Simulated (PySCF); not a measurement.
# C10H24S2Si: NMR shifts

What do calculations give for the NMR shifts of C10H24S2Si (`CCCCS[Si](C)(C)SCCCC`)?

Programs: PySCF 2.14.0, with routines of our own; each step states its level. All values are computed. Atoms count from 0.

**Experimental background.**

From U. Herzog, Habilitationsschrift, TU Bergakademie Freiberg, 2002/2003, for a solution: 29Si shift of Si5 against TMS 24.8 ppm.

The results are compared with them further down.

### Step 1. The system as given

37 atoms, charge 0, multiplicity 1; geometry from: GFN2-xTB.

### Step 2. NMR shifts: GIAO KT3/pcSseg-1

What the job is given:

```
{"job": {"kind": "nmr", "xc": "KT3", "basis": "pcSseg-1", "pop": false}, "charge": 0, "multiplicity": 1}
C      4.612820     2.438121    -0.158278
C      3.506476     1.441347    -0.475556
C      3.688696     0.141901     0.303229
C      2.619705    -0.890463    -0.012908
S      0.967444    -0.325139     0.551784
Si    -0.203539    -2.043886    -0.059105
C     -0.214310    -2.112782    -1.967555
C      0.464124    -3.645568     0.708139
S     -2.208728    -1.818590     0.698377
C     -2.615603    -0.136031     0.092912
C     -4.026907     0.227784     0.522947
C     -4.512859     1.538819    -0.095334
C     -3.763729     2.756723     0.431338
H      5.584403     2.031076    -0.430556
H      4.463289     3.363409    -0.708472
H      4.623784     2.667028     0.904893
H      2.538284     1.873368    -0.217903
H      3.502097     1.225801    -1.546973
H      3.669413     0.356295     1.373656
H      4.662670    -0.294943     0.063428
H      2.831821    -1.827557     0.500469
H      2.558540    -1.069539    -1.086018
H     -0.926156    -2.851146    -2.324655
H     -0.486875    -1.151328    -2.396844
H      0.762816    -2.380252    -2.359965
H     -0.203814    -4.472797     0.493609
H      1.443966    -3.895931     0.313904
H      0.544536    -3.557257     1.787588
H     -1.872122     0.542391     0.507727
H     -2.535947    -0.149752    -0.994046
H     -4.062572     0.297150     1.611722
H     -4.695859    -0.582272     0.223165
H     -5.575452     1.648985     0.130900
H     -4.411142     1.487225    -1.182067
H     -4.204494     3.670605     0.039380
H     -3.813640     2.789723     1.517360
H     -2.718284     2.729335     0.135765
```

Level: GIAO KT3/pcSseg-1 NMR shielding, non-relativistic, gas phase.

The run is started by

```console
$ OMP_NUM_THREADS=1 python large_run.py task.json out
```

The driver reads the jobs from task.json and runs them one after another.

Standard output:

```text
start: PBE on a coarse grid of 29213 points
cycle   1  E = -1479.9665975434  dE =  6.240e-01  |g| = 9.559e-01  |ddm| = 5.412e+00
cycle   2  E = -1479.6414428870  dE =  3.252e-01  |g| = 1.453e+00  |ddm| = 2.261e+00
cycle   3  E = -1480.2110825276  dE = -5.696e-01  |g| = 1.441e-01  |ddm| = 1.460e+00
cycle   4  E = -1480.2163525274  dE = -5.270e-03  |g| = 5.893e-02  |ddm| = 2.798e-01
cycle   5  E = -1480.2171956637  dE = -8.431e-04  |g| = 1.814e-02  |ddm| = 7.953e-02
cycle   6  E = -1480.2172742437  dE = -7.858e-05  |g| = 5.509e-03  |ddm| = 2.366e-02
final grid: 251358 points
cycle   7  E = -1495.8082490636  dE = -4.295e-02  |g| = 2.165e-01  |ddm| = 5.487e-01
cycle   8  E = -1495.8081866276  dE =  6.244e-05  |g| = 1.360e-01  |ddm| = 3.010e-01
cycle   9  E = -1495.8102602248  dE = -2.074e-03  |g| = 5.915e-02  |ddm| = 2.469e-01
cycle  10  E = -1495.8113224358  dE = -1.062e-03  |g| = 7.513e-03  |ddm| = 9.223e-02
cycle  11  E = -1495.8113371636  dE = -1.473e-05  |g| = 1.562e-03  |ddm| = 1.145e-02
cycle  12  E = -1495.8113389513  dE = -1.788e-06  |g| = 6.420e-04  |ddm| = 2.046e-03
cycle  13  E = -1495.8113389957  dE = -4.434e-08  |g| = 1.450e-04  |ddm| = 8.253e-04
cycle  14  E = -1495.8113395947  dE = -5.991e-07  |g| = 6.178e-05  |ddm| = 2.555e-04
converged SCF energy = -1495.8113395947

GIAO shielding tensors (ppm)
atom      isotropic    diamagn.    paramagn.     s11        s22        s33       span
  0 C      167.084     242.577     -75.494    155.951    159.138    186.161     30.210
  1 C      156.462     249.245     -92.783    141.901    161.939    165.546     23.645
  2 C      146.665     253.253    -106.588    132.508    144.559    162.928     30.419
  3 C      149.513     259.079    -109.566    130.891    156.300    161.349     30.458
  4 S      611.525    1069.907    -458.382    476.617    607.621    750.335    273.718
  5 Si     330.386     886.095    -555.709    314.584    323.558    353.018     38.434
  6 C      180.395     257.161     -76.765    165.451    182.746    192.989     27.539
  7 C      183.451     254.776     -71.326    171.729    184.407    194.217     22.488
  8 S      607.042    1065.107    -458.064    518.206    542.038    760.882    242.676
  9 C      151.608     258.933    -107.325    130.025    158.979    165.820     35.795
 10 C      146.885     249.425    -102.540    130.987    142.527    167.140     36.153
 11 C      155.364     247.727     -92.363    148.181    150.667    167.243     19.062
 12 C      168.630     248.781     -80.151    154.146    168.109    183.634     29.489
 13 H       30.844      24.657       6.187     26.692     28.823     37.017     10.325
 14 H       30.437      26.793       3.645     25.785     27.977     37.550     11.766
 15 H       30.872      27.988       2.884     26.669     29.361     36.586      9.916
 16 H       29.652      37.435      -7.783     23.014     31.249     34.693     11.680
 17 H       30.708      33.946      -3.238     25.548     31.718     34.859      9.311
 18 H       30.240      35.123      -4.883     25.723     30.798     34.200      8.477
 19 H       29.962      31.061      -1.099     24.585     29.580     35.721     11.135
 20 H       28.767      35.851      -7.084     20.996     31.166     34.138     13.142
 21 H       29.369      38.204      -8.835     22.960     30.960     34.186     11.226
 22 H       31.513      31.618      -0.106     27.343     28.581     38.614     11.271
 23 H       31.063      37.245      -6.183     27.646     29.638     35.904      8.258
 24 H       31.120      33.864      -2.744     26.280     30.213     36.867     10.587
 25 H       31.443      29.438       2.004     26.756     29.168     38.404     11.649
 26 H       31.206      32.149      -0.943     26.178     30.215     37.225     11.047
 27 H       31.388      32.684      -1.297     27.628     28.754     37.781     10.153
 28 H       28.745      40.914     -12.169     19.971     32.116     34.148     14.177
 29 H       29.457      39.082      -9.625     22.841     31.768     33.763     10.921
 30 H       30.214      33.005      -2.791     25.863     30.508     34.271      8.407
 31 H       29.923      31.082      -1.159     24.090     31.475     34.203     10.112
 32 H       29.947      24.752       5.196     24.448     28.574     36.819     12.371
 33 H       30.393      31.423      -1.030     26.595     29.652     34.931      8.336
 34 H       30.591      26.806       3.785     26.227     27.719     37.826     11.599
 35 H       31.059      30.625       0.434     27.651     29.055     36.470      8.819
 36 H       30.612      35.792      -5.179     25.257     31.499     35.080      9.823
```

It took 30 s on 1 thread of Arm Neoverse V1, shared host; peak memory 0.58 GiB.

The references, computed at this level on geometries of the same kind, shield at (ppm): 1H TMS 31.76, 13C TMS 184.7, 29Si TMS 361.7. Their shielding less the atom's gives the shift. The references are single molecules in the gas phase. Atoms listed in one row are averaged.

```tsv
atoms	environment	σ (ppm)	δ (ppm)	measured
C2, C10	sp3 CH2	146.8	37.9	–
C3, C9	sp3 CH2 bonded to S	150.6	34.2	–
C1, C11	sp3 CH2	155.9	28.8	–
C0, C12	methyl carbon	167.9	16.9	–
C6, C7	methyl carbon bonded to Si	181.9	2.8	–
H20, H21, H28, H29	hydrogen on an sp3 CH2 bonded to S	29.08	2.68	–
H18, H19, H30, H31	hydrogen on an sp3 CH2	30.08	1.68	–
H16, H17, H32, H33	hydrogen on an sp3 CH2	30.18	1.58	–
H13, H14, H15, H34, H35, H36	hydrogen on a methyl carbon	30.74	1.02	–
H22, H23, H24, H25, H26, H27	hydrogen on a methyl carbon bonded to Si	31.29	0.47	–
S4, S8	sulfur bonded to C, Si	609	–	–
Si5	silicon bonded to 2 C, 2 S	330.4	31.3	24.8
```

Measured values: solution; U. Herzog, Habilitationsschrift, TU Bergakademie Freiberg, 2002/2003, against TMS.

### Step 3. Summary of results

```
                                                              quantity                             value
13C shifts against TMS (KT3/pcSseg-1, means over atoms taken as alike)   37.9, 34.2, 28.8, 16.9, 2.8 ppm
 1H shifts against TMS (KT3/pcSseg-1, means over atoms taken as alike)  2.68, 1.68, 1.58, 1.02, 0.47 ppm
                                29Si shifts against TMS (KT3/pcSseg-1)                          31.3 ppm
    shieldings of S (KT3/pcSseg-1, a mean where the table joins atoms)                      S4 609.3 ppm
                              measured, and computed on the same scale              Si5 δ 24.8, 31.3 ppm
```

**Reading.** At KT3/pcSseg-1: The widest tensor belongs to S4, S8: span 258 ppm, with a paramagnetic part of -458 ppm. The one measured 29Si shift is missed by +6.5 ppm (computed less measured, unscaled). Vibration, temperature and solvent are missing from the calculation, and it holds one conformer, so part of the miss against the measured shifts is not the functional's.
